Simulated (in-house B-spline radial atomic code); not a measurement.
# Db⁶⁺: excited configurations

Wanted: excitation energies of Db⁶⁺ as differences of total energies (ΔSCF).

Program: in-house B-spline radial atomic code version 1. Level of theory: Dirac-Hartree-Fock, average of configuration, Fermi nucleus, basis-set limit. These are calculated values, not measurements, unless marked.

## Step 1: What is computed

```
element       : dubnium (Z = 105)
charge        : +6
electrons     : 99
configuration : [Rn] 5f13
Hamiltonian   : Dirac-Coulomb
nucleus       : Fermi, rms radius 5.960 fm
```

Outer shells as boxes (Hund's rule):

[Rn] 5f13
```
[Rn] core
5f [↑↓][↑↓][↑↓][↑↓][↑↓][↑↓][↑ ]
```

The boxes draw the filling by Hund's rule, which heavy ions in jj coupling don't follow; these runs average over all states of the configuration.

The run's settings:

```ini
Z = 105
electrons = 99.0
configuration = [Rn] 5f13
hamiltonian = dirac
method = hf
spin_polarised = False
nucleus = fermi
rms_radius = 5.959947587995139
mass_number = 268
atomic_mass = 268.125669
speed_of_light = 137.035999084
```

From the earlier run of the reference: total energy -39690.730289 hartree. Levels, eight at most:

```tsv
orbital	occupation	energy (eV)	<r> (bohr)
5p3/2	4	-436.94	0.6123
5d3/2	4	-294.61	0.6612
5d5/2	6	-274.08	0.6876
6s1/2	2	-170.13	1.102
6p1/2	2	-135.54	1.182
5f5/2	5.57143	-110.17	0.8513
6p3/2	4	-107.88	1.389
5f7/2	7.42857	-106.54	0.8721
```

## Step 2: [Xe] 4f13 5d10 5f13 6s2 6p6 10p1

The settings differ from step 1 so:

```diff
@@ -2,3 +2,3 @@
 electrons = 99.0
-configuration = [Rn] 5f13
+configuration = [Xe] 4f13 5d10 5f13 6s2 6p6 10p1
 hamiltonian = dirac
```

Main fields of the result record, rounded:

```text
status: converged
scf [iteration, energy, orbital gradient]:
  - [1, -39623.7535657, 3.08]
  - [2, -39647.2829501, 1.59]
  - [3, -39660.2850346, 0.333]
  - [4, -39661.0003942, 0.129]
  - [5, -39661.0898837, 0.0187]
  - [6, -39661.1002752, 0.0157]
  - [7, -39661.1030092, 0.00771]
  - [8, -39661.1040377, 0.000985]
  - [9, -39661.1040889, 0.000752]
  - [10, -39661.104095, 0.000268]
  - [11, -39661.1040954, 2.82e-05]
  - [12, -39661.1040954, 4.5e-06]
  - [13, -39661.1040954, 1.62e-06]
  - [14, -39661.1040954, 1.96e-07]
energy [hartree]: {"total": -39661.1040954, "kinetic": 53015.3530277, "nuclear": -106139.831164, "coulomb": 14052.065587, "exact_exchange": -588.691545742}
breit [hartree]: {"gaunt": 68.87165, "retardation": -7.1076, "frequency_dependence": -1.901589}
qed [hartree]: {"self_energy": 62.11511, "uehling": -19.47432, "wichmann_kroll": 1.17919}
recoil [hartree]: 0.04230543
total_with_corrections [hartree]: -39557.3793547
orbitals [hartree, bohr; first row names the columns]:
  - ["name", "occ", "eps", "<r>"]
  - ["1s1/2", 2.0, -5959.4979, 0.01106]
  - ["2s1/2", 2.0, -1186.0463, 0.045461]
  - ["2p1/2", 2.0, -1149.0393, 0.035983]
  - ["2p3/2", 4.0, -870.59668, 0.048121]
  - ["3s1/2", 2.0, -318.90817, 0.11939]
  - ["3p1/2", 2.0, -301.76652, 0.1112]
  - ["3p3/2", 4.0, -234.89144, 0.13275]
  - ["3d3/2", 4.0, -208.64955, 0.11373]
  - ["3d5/2", 6.0, -196.4215, 0.1198]
  - ["4s1/2", 2.0, -92.570508, 0.25633]
  - ["4p1/2", 2.0, -84.44142, 0.2527]
  - ["4p3/2", 4.0, -65.579001, 0.29171]
  - ["4d3/2", 4.0, -52.917369, 0.28421]
  - ["4d5/2", 6.0, -49.651171, 0.29518]
  - ["5s1/2", 2.0, -25.707784, 0.51583]
  - ["5p1/2", 2.0, -22.154805, 0.5283]
  - ["5p3/2", 4.0, -17.026212, 0.60644]
  - ["4f5/2", 5.5714, -31.871935, 0.27054]
  - ["4f7/2", 7.4286, -30.98399, 0.27608]
  - ["5d3/2", 4.0, -11.750411, 0.65211]
  - ["5d5/2", 6.0, -10.971358, 0.67762]
  - ["5f5/2", 5.5714, -6.1222283, 0.82405]
  - ["5f7/2", 7.4286, -5.9407078, 0.84211]
  - ["6s1/2", 2.0, -6.9011742, 1.0814]
  - ["6p1/2", 2.0, -5.5925433, 1.1545]
  - ["6p3/2", 4.0, -4.5090831, 1.3468]
  - ["10p1/2", 0.33333, -0.57583533, 9.0416]
  - ["10p3/2", 0.66667, -0.54401136, 9.5765]
sum_r [bohr^k]: {"-1": 1011.32, "1": 52.48671, "2": 133.4301}
energy_minus_base [hartree]: 29.6261932
energy_minus_base_with_corrections [hartree]: 29.6336859
```

Run time: 2.8 s. Hardware: 1 thread, shared host.

energy_minus_base is the energy less that of the reference run.

Radial density 4πr²n(r) and radial functions P(r) = rR(r):

```tsv
r (bohr)	4πr²n	4f7/2	5f7/2	10p3/2
0.00192	94.51	0.0000	0.0000	0.0014
0.00322	140.6	0.0000	0.0000	0.0033
0.00538	174.9	0.0001	0.0000	0.0075
0.00899	171.5	0.0005	0.0001	0.0158
0.0150	152.4	0.0033	0.0007	0.0286
0.0251	189.2	0.0197	0.0040	0.0383
0.0420	200.2	0.1006	0.0201	0.0215
0.0703	179.9	0.4092	0.0797	-0.0332
0.117	194.4	1.1633	0.2075	-0.0394
0.196	146.8	2.0148	0.2359	0.0605
0.328	102.0	1.6360	-0.2954	-0.0043
0.549	62.37	0.3008	-1.1226	-0.0860
0.918	31.46	-0.1817	-1.0392	0.1368
1.53	7.190	-0.0808	-0.3746	-0.0396
2.57	0.1847	-0.0088	-0.0403	-0.1140
4.29	0.02407	-0.0001	-0.0006	0.1845
7.17	0.02369	0.0000	0.0000	-0.1856
12.0	0.1245	0.0000	0.0000	0.3709
20.0	4.046e-05	0.0000	0.0000	0.0073
33.5	4.455e-12	0.0000	0.0000	0.0000
```

Clear maxima of the radial density (full grid of the record): 0.0070, 0.033, 0.091, 0.25, 5.5, 9.3 bohr.

X-ray form factor of the spherical density:

```tsv
sinθ/λ (1/Å)	f (electrons)
0	99.000
0.1	95.562
0.2	88.913
0.3	80.261
0.4	71.543
0.6	57.442
0.8	47.842
1	41.080
1.4	31.852
1.8	25.136
2.5	17.201
4	11.037
6	6.483
```

## Step 3: Run with [Xe] 4f14 5d9 5f13 6s2 6p6 10f1

The settings differ from step 2 so:

```diff
@@ -2,3 +2,3 @@
 electrons = 99.0
-configuration = [Xe] 4f13 5d10 5f13 6s2 6p6 10p1
+configuration = [Xe] 4f14 5d9 5f13 6s2 6p6 10f1
 hamiltonian = dirac
```

Main fields:

```text
status: converged
scf [iteration, energy, orbital gradient]:
  - [1, -39645.7606548, 3.08]
  - [2, -39670.9217932, 0.768]
  - [3, -39680.2805777, 0.199]
  - [4, -39680.8482597, 0.0729]
  - [5, -39680.9050428, 0.0183]
  - [6, -39680.9108375, 0.00655]
  - [7, -39680.9116477, 0.000553]
  - [8, -39680.9116574, 0.000175]
  - [9, -39680.911658, 3.71e-06]
  - [10, -39680.911658, 5.19e-07]
energy [hartree]: {"total": -39680.911658, "kinetic": 53030.2798902, "nuclear": -106227.307788, "coulomb": 14106.9352712, "exact_exchange": -590.819031865}
breit [hartree]: {"gaunt": 68.85907, "retardation": -7.103283, "frequency_dependence": -1.900291}
qed [hartree]: {"self_energy": 62.10522, "uehling": -19.47241, "wichmann_kroll": 1.179073}
recoil [hartree]: 0.04230707
total_with_corrections [hartree]: -39577.2019794
orbitals [hartree, bohr; first row names the columns]:
  - ["name", "occ", "eps", "<r>"]
  - ["1s1/2", 2.0, -5958.6392, 0.01106]
  - ["2s1/2", 2.0, -1185.097, 0.045459]
  - ["2p1/2", 2.0, -1148.1143, 0.035981]
  - ["2p3/2", 4.0, -869.63721, 0.048118]
  - ["3s1/2", 2.0, -317.83911, 0.11939]
  - ["3p1/2", 2.0, -300.70682, 0.1112]
  - ["3p3/2", 4.0, -233.83799, 0.13278]
  - ["3d3/2", 4.0, -207.60345, 0.11376]
  - ["3d5/2", 6.0, -195.37286, 0.11984]
  - ["4s1/2", 2.0, -91.786625, 0.25687]
  - ["4p1/2", 2.0, -83.658307, 0.2533]
  - ["4p3/2", 4.0, -64.916612, 0.29261]
  - ["4d3/2", 4.0, -52.25325, 0.28562]
  - ["4d5/2", 6.0, -49.016722, 0.29675]
  - ["5s1/2", 2.0, -25.467541, 0.51839]
  - ["5p1/2", 2.0, -21.911248, 0.53124]
  - ["5p3/2", 4.0, -16.858628, 0.61013]
  - ["4f5/2", 6.0, -32.379045, 0.27748]
  - ["4f7/2", 8.0, -31.466067, 0.28271]
  - ["5d3/2", 3.6, -11.65549, 0.65712]
  - ["5d5/2", 5.4, -10.89449, 0.68268]
  - ["5f5/2", 5.5714, -4.7904401, 0.83153]
  - ["5f7/2", 7.4286, -4.6510169, 0.85013]
  - ["6s1/2", 2.0, -6.915674, 1.0853]
  - ["6p1/2", 2.0, -5.6115456, 1.1588]
  - ["6p3/2", 4.0, -4.5332307, 1.3507]
  - ["10f5/2", 0.42857, -0.36960024, 13.39]
  - ["10f7/2", 0.57143, -0.36851511, 13.434]
sum_r [bohr^k]: {"-1": 1012.153, "1": 56.43042, "2": 237.2388}
energy_minus_base [hartree]: 9.81863064
energy_minus_base_with_corrections [hartree]: 9.81106119
```

Run time: 2.3 s. Hardware: 1 thread, shared host.

## Step 4: Configuration [Rn] 5f12 10d1

The settings differ from step 3 so:

```diff
@@ -2,3 +2,3 @@
 electrons = 99.0
-configuration = [Xe] 4f14 5d9 5f13 6s2 6p6 10f1
+configuration = [Rn] 5f12 10d1
 hamiltonian = dirac
```

Main fields:

```text
status: converged
scf [iteration, energy, orbital gradient]:
  - [1, -39655.699757, 3.08]
  - [2, -39679.0522338, 0.698]
  - [3, -39686.8045766, 0.183]
  - [4, -39687.2839349, 0.068]
  - [5, -39687.3341323, 0.0177]
  - [6, -39687.3390517, 0.00554]
  - [7, -39687.3396847, 0.000575]
  - [8, -39687.3396939, 0.000156]
  - [9, -39687.3396944, 3.61e-06]
  - [10, -39687.3396944, 4.48e-07]
energy [hartree]: {"total": -39687.3396944, "kinetic": 53037.0767745, "nuclear": -106253.633752, "coulomb": 14121.0043813, "exact_exchange": -591.787098121}
breit [hartree]: {"gaunt": 68.87772, "retardation": -7.106305, "frequency_dependence": -1.900337}
qed [hartree]: {"self_energy": 62.10446, "uehling": -19.47189, "wichmann_kroll": 1.179042}
recoil [hartree]: 0.04229439
total_with_corrections [hartree]: -39583.6147186
orbitals [hartree, bohr; first row names the columns]:
  - ["name", "occ", "eps", "<r>"]
  - ["1s1/2", 2.0, -5958.3824, 0.01106]
  - ["2s1/2", 2.0, -1184.8591, 0.045459]
  - ["2p1/2", 2.0, -1147.8697, 0.035981]
  - ["2p3/2", 4.0, -869.40329, 0.048119]
  - ["3s1/2", 2.0, -317.66048, 0.1194]
  - ["3p1/2", 2.0, -300.52326, 0.11121]
  - ["3p3/2", 4.0, -233.66269, 0.13278]
  - ["3d3/2", 4.0, -207.42048, 0.11376]
  - ["3d5/2", 6.0, -195.19302, 0.11984]
  - ["4s1/2", 2.0, -91.630546, 0.25688]
  - ["4p1/2", 2.0, -83.503374, 0.25331]
  - ["4p3/2", 4.0, -64.762173, 0.29264]
  - ["4d3/2", 4.0, -52.103918, 0.28538]
  - ["4d5/2", 6.0, -48.868008, 0.29647]
  - ["5s1/2", 2.0, -25.370568, 0.51896]
  - ["5p1/2", 2.0, -21.829954, 0.53194]
  - ["5p3/2", 4.0, -16.794549, 0.61095]
  - ["4f5/2", 6.0, -32.220599, 0.27759]
  - ["4f7/2", 8.0, -31.307944, 0.28281]
  - ["5d3/2", 4.0, -11.540378, 0.65864]
  - ["5d5/2", 6.0, -10.781135, 0.68447]
  - ["6s1/2", 2.0, -6.8714433, 1.0878]
  - ["6p1/2", 2.0, -5.5710548, 1.1618]
  - ["6p3/2", 4.0, -4.5004435, 1.3542]
  - ["5f5/2", 5.1429, -4.7383254, 0.83506]
  - ["5f7/2", 6.8571, -4.6016348, 0.85385]
  - ["10d3/2", 0.4, -0.4675285, 10.879]
  - ["10d5/2", 0.6, -0.46184295, 11.018]
sum_r [bohr^k]: {"-1": 1012.404, "1": 53.89835, "2": 169.219}
energy_minus_base [hartree]: 3.39059427
energy_minus_base_with_corrections [hartree]: 3.39832197
```

It took 2.2 s on 1 thread, shared host.

## Step 5: [Xe] 4f14 5d9 5f13 6s2 6p6 8f1

The settings differ from step 4 so:

```diff
@@ -2,3 +2,3 @@
 electrons = 99.0
-configuration = [Rn] 5f12 10d1
+configuration = [Xe] 4f14 5d9 5f13 6s2 6p6 8f1
 hamiltonian = dirac
```

Main fields:

```text
status: converged
scf [iteration, energy, orbital gradient]:
  - [1, -39646.1975391, 3.08]
  - [2, -39671.0489378, 0.769]
  - [3, -39680.5624493, 0.197]
  - [4, -39681.1308373, 0.0719]
  - [5, -39681.1866403, 0.0182]
  - [6, -39681.1924527, 0.0065]
  - [7, -39681.1932662, 0.000588]
  - [8, -39681.1932764, 0.000174]
  - [9, -39681.193277, 3.51e-06]
  - [10, -39681.193277, 4.89e-07]
energy [hartree]: {"total": -39681.193277, "kinetic": 53030.5451737, "nuclear": -106235.272021, "coulomb": 14114.3591081, "exact_exchange": -590.825537431}
breit [hartree]: {"gaunt": 68.85899, "retardation": -7.103273, "frequency_dependence": -1.900284}
qed [hartree]: {"self_energy": 62.10517, "uehling": -19.4724, "wichmann_kroll": 1.179073}
recoil [hartree]: 0.0423076
total_with_corrections [hartree]: -39577.4836952
orbitals [hartree, bohr; first row names the columns]:
  - ["name", "occ", "eps", "<r>"]
  - ["1s1/2", 2.0, -5958.5632, 0.01106]
  - ["2s1/2", 2.0, -1185.0208, 0.045459]
  - ["2p1/2", 2.0, -1148.0381, 0.035981]
  - ["2p3/2", 4.0, -869.56096, 0.048118]
  - ["3s1/2", 2.0, -317.7627, 0.11939]
  - ["3p1/2", 2.0, -300.63043, 0.1112]
  - ["3p3/2", 4.0, -233.7616, 0.13278]
  - ["3d3/2", 4.0, -207.52707, 0.11376]
  - ["3d5/2", 6.0, -195.29648, 0.11984]
  - ["4s1/2", 2.0, -91.710418, 0.25687]
  - ["4p1/2", 2.0, -83.582105, 0.2533]
  - ["4p3/2", 4.0, -64.840478, 0.29261]
  - ["4d3/2", 4.0, -52.177125, 0.28563]
  - ["4d5/2", 6.0, -48.940613, 0.29675]
  - ["5s1/2", 2.0, -25.391822, 0.51839]
  - ["5p1/2", 2.0, -21.8356, 0.53125]
  - ["5p3/2", 4.0, -16.783155, 0.61014]
  - ["4f5/2", 6.0, -32.302923, 0.27748]
  - ["4f7/2", 8.0, -31.389953, 0.28271]
  - ["5d3/2", 3.6, -11.580185, 0.65713]
  - ["5d5/2", 5.4, -10.819235, 0.6827]
  - ["5f5/2", 5.5714, -4.7156001, 0.83165]
  - ["5f7/2", 7.4286, -4.5762192, 0.85027]
  - ["6s1/2", 2.0, -6.8412244, 1.0855]
  - ["6p1/2", 2.0, -5.5375037, 1.1591]
  - ["6p3/2", 4.0, -4.4600258, 1.3513]
  - ["8f5/2", 0.42857, -0.65200826, 7.2471]
  - ["8f7/2", 0.57143, -0.64961602, 7.2804]
sum_r [bohr^k]: {"-1": 1012.229, "1": 50.28668, "2": 94.72066}
energy_minus_base [hartree]: 9.53701163
energy_minus_base_with_corrections [hartree]: 9.52934539
```

Wall time 2.1 s (1 thread, shared host).

## Step 6: Run with [Xe] 4f14 5d9 5f13 6s2 6p6 6f1

The settings differ from step 5 so:

```diff
@@ -2,3 +2,3 @@
 electrons = 99.0
-configuration = [Xe] 4f14 5d9 5f13 6s2 6p6 8f1
+configuration = [Xe] 4f14 5d9 5f13 6s2 6p6 6f1
 hamiltonian = dirac
```

Main fields:

```text
status: converged
scf [iteration, energy, orbital gradient]:
  - [1, -39648.0077432, 3.08]
  - [2, -39670.2842799, 0.778]
  - [3, -39681.1253724, 0.196]
  - [4, -39681.9192955, 0.0629]
  - [5, -39681.9951312, 0.02]
  - [6, -39682.0026306, 0.00686]
  - [7, -39682.0035784, 0.0012]
  - [8, -39682.0036083, 6.56e-05]
  - [9, -39682.0036084, 6.96e-06]
  - [10, -39682.0036084, 4.56e-07]
energy [hartree]: {"total": -39682.0036084, "kinetic": 53031.2907028, "nuclear": -106258.154387, "coulomb": 14135.713957, "exact_exchange": -590.853881078}
breit [hartree]: {"gaunt": 68.85862, "retardation": -7.103221, "frequency_dependence": -1.900252}
qed [hartree]: {"self_energy": 62.10501, "uehling": -19.47237, "wichmann_kroll": 1.179071}
recoil [hartree]: 0.0423091
total_with_corrections [hartree]: -39578.2944419
orbitals [hartree, bohr; first row names the columns]:
  - ["name", "occ", "eps", "<r>"]
  - ["1s1/2", 2.0, -5958.3448, 0.01106]
  - ["2s1/2", 2.0, -1184.8014, 0.045459]
  - ["2p1/2", 2.0, -1147.8189, 0.035981]
  - ["2p3/2", 4.0, -869.34142, 0.048117]
  - ["3s1/2", 2.0, -317.54245, 0.11939]
  - ["3p1/2", 2.0, -300.41024, 0.1112]
  - ["3p3/2", 4.0, -233.54141, 0.13278]
  - ["3d3/2", 4.0, -207.30697, 0.11376]
  - ["3d5/2", 6.0, -195.07635, 0.11984]
  - ["4s1/2", 2.0, -91.490824, 0.25687]
  - ["4p1/2", 2.0, -83.362546, 0.2533]
  - ["4p3/2", 4.0, -64.621127, 0.29262]
  - ["4d3/2", 4.0, -51.957834, 0.28563]
  - ["4d5/2", 6.0, -48.721374, 0.29675]
  - ["5s1/2", 2.0, -25.173901, 0.51842]
  - ["5p1/2", 2.0, -21.617973, 0.53128]
  - ["5p3/2", 4.0, -16.566181, 0.61019]
  - ["4f5/2", 6.0, -32.08365, 0.27749]
  - ["4f7/2", 8.0, -31.170715, 0.28271]
  - ["5d3/2", 3.6, -11.363921, 0.6572]
  - ["5d5/2", 5.4, -10.603176, 0.68277]
  - ["5f5/2", 5.5714, -4.5011414, 0.83213]
  - ["5f7/2", 7.4286, -4.3619408, 0.85082]
  - ["6s1/2", 2.0, -6.6277923, 1.0863]
  - ["6p1/2", 2.0, -5.3257459, 1.1605]
  - ["6p3/2", 4.0, -4.2517767, 1.3547]
  - ["6f5/2", 0.42857, -1.4650709, 2.7769]
  - ["6f7/2", 0.57143, -1.4590795, 2.7956]
sum_r [bohr^k]: {"-1": 1012.447, "1": 45.8336, "2": 43.98385}
energy_minus_base [hartree]: 8.72668024
energy_minus_base_with_corrections [hartree]: 8.71859871
```

Wall time 1.9 s (1 thread, shared host).

## Step 7: [Rn] 5f12 5g1

The settings differ from step 6 so:

```diff
@@ -2,3 +2,3 @@
 electrons = 99.0
-configuration = [Xe] 4f14 5d9 5f13 6s2 6p6 6f1
+configuration = [Rn] 5f12 5g1
 hamiltonian = dirac
```

Main fields:

```text
status: converged
scf [iteration, energy, orbital gradient]:
  - [1, -39656.2585824, 3.08]
  - [2, -39676.1492607, 0.748]
  - [3, -39687.4361602, 0.151]
  - [4, -39687.8308823, 0.0544]
  - [5, -39687.8715352, 0.0143]
  - [6, -39687.8742747, 0.0029]
  - [7, -39687.8744117, 0.000811]
  - [8, -39687.8744295, 0.000137]
  - [9, -39687.8744298, 3.38e-06]
  - [10, -39687.8744298, 3.5e-07]
energy [hartree]: {"total": -39687.8744298, "kinetic": 53037.6078653, "nuclear": -106272.072469, "coulomb": 14138.3748896, "exact_exchange": -591.784715998}
breit [hartree]: {"gaunt": 68.87751, "retardation": -7.10627, "frequency_dependence": -1.900332}
qed [hartree]: {"self_energy": 62.10446, "uehling": -19.4719, "wichmann_kroll": 1.179043}
recoil [hartree]: 0.04229536
total_with_corrections [hartree]: -39584.149622
orbitals [hartree, bohr; first row names the columns]:
  - ["name", "occ", "eps", "<r>"]
  - ["1s1/2", 2.0, -5958.2069, 0.01106]
  - ["2s1/2", 2.0, -1184.6834, 0.045459]
  - ["2p1/2", 2.0, -1147.6941, 0.035981]
  - ["2p3/2", 4.0, -869.22753, 0.048119]
  - ["3s1/2", 2.0, -317.48425, 0.1194]
  - ["3p1/2", 2.0, -300.34707, 0.11121]
  - ["3p3/2", 4.0, -233.48638, 0.13278]
  - ["3d3/2", 4.0, -207.24428, 0.11376]
  - ["3d5/2", 6.0, -195.01678, 0.11984]
  - ["4s1/2", 2.0, -91.453706, 0.25688]
  - ["4p1/2", 2.0, -83.326546, 0.25331]
  - ["4p3/2", 4.0, -64.585201, 0.29264]
  - ["4d3/2", 4.0, -51.926962, 0.28538]
  - ["4d5/2", 6.0, -48.691008, 0.29647]
  - ["5s1/2", 2.0, -25.192689, 0.51896]
  - ["5p1/2", 2.0, -21.652038, 0.53193]
  - ["5p3/2", 4.0, -16.616383, 0.61093]
  - ["4f5/2", 6.0, -32.043714, 0.27758]
  - ["4f7/2", 8.0, -31.131037, 0.28281]
  - ["5d3/2", 4.0, -11.36211, 0.65862]
  - ["5d5/2", 6.0, -10.602783, 0.68445]
  - ["6s1/2", 2.0, -6.6919283, 1.0879]
  - ["6p1/2", 2.0, -5.391646, 1.162]
  - ["6p3/2", 4.0, -4.321499, 1.3551]
  - ["5f5/2", 5.1429, -4.5599191, 0.8351]
  - ["5f7/2", 6.8571, -4.4232099, 0.85391]
  - ["5g7/2", 0.44444, -0.99833349, 3.7324]
  - ["5g9/2", 0.55556, -0.99935453, 3.7231]
sum_r [bohr^k]: {"-1": 1012.58, "1": 46.66737, "2": 50.50294}
energy_minus_base [hartree]: 2.85585881
energy_minus_base_with_corrections [hartree]: 2.86341863
```

Wall time 2 s (1 thread, shared host).

## Step 8: Energies above the reference

| net move | configuration | energy above the reference (eV) | with Breit, QED, recoil (eV) | largest <r> (bohr) |
| --- | --- | --- | --- | --- |
| 5f → 5g | [Rn] 5f12 5g1 | 77.712 | 77.918 | 3.73 |
| 5f → 10d | [Rn] 5f12 10d1 | 92.263 | 92.473 | 11.0 |
| 5d → 6f | [Xe] 4f14 5d9 5f13 6s2 6p6 6f1 | 237.47 | 237.25 | 2.80 |
| 5d → 8f | [Xe] 4f14 5d9 5f13 6s2 6p6 8f1 | 259.52 | 259.31 | 7.28 |
| 5d → 10f | [Xe] 4f14 5d9 5f13 6s2 6p6 10f1 | 267.18 | 266.97 | 13.4 |
| 4f → 10p | [Xe] 4f13 5d10 5f13 6s2 6p6 10p1 | 806.17 | 806.37 | 9.58 |

Quantum defects of the promoted electron, δ = n − ζ/√(−2ε) with ζ = 7 and ε its orbital energy in hartree:

| promotion | δ |
| --- | --- |
| 5f → 10d | 2.734 |
| 5d → 8f | 1.864 |
| 5d → 10f | 1.851 |
| 4f → 10p | 3.354 |

**Reading.** The lowest of them is 5f → 5g at 77.712 eV and the highest 4f → 10p at 806.17 eV. 4 of them lie more than 2 % above the ionisation threshold that Koopmans' theorem gives (106.54 eV), where such states can decay by emitting an electron. Two partly filled shells share a symmetry and can mix in the average, which may lower the energy, for: 5d → 6f; 5d → 8f; 5d → 10f; 4f → 10p. These are averages over configurations, without correlation, not spectroscopic levels.
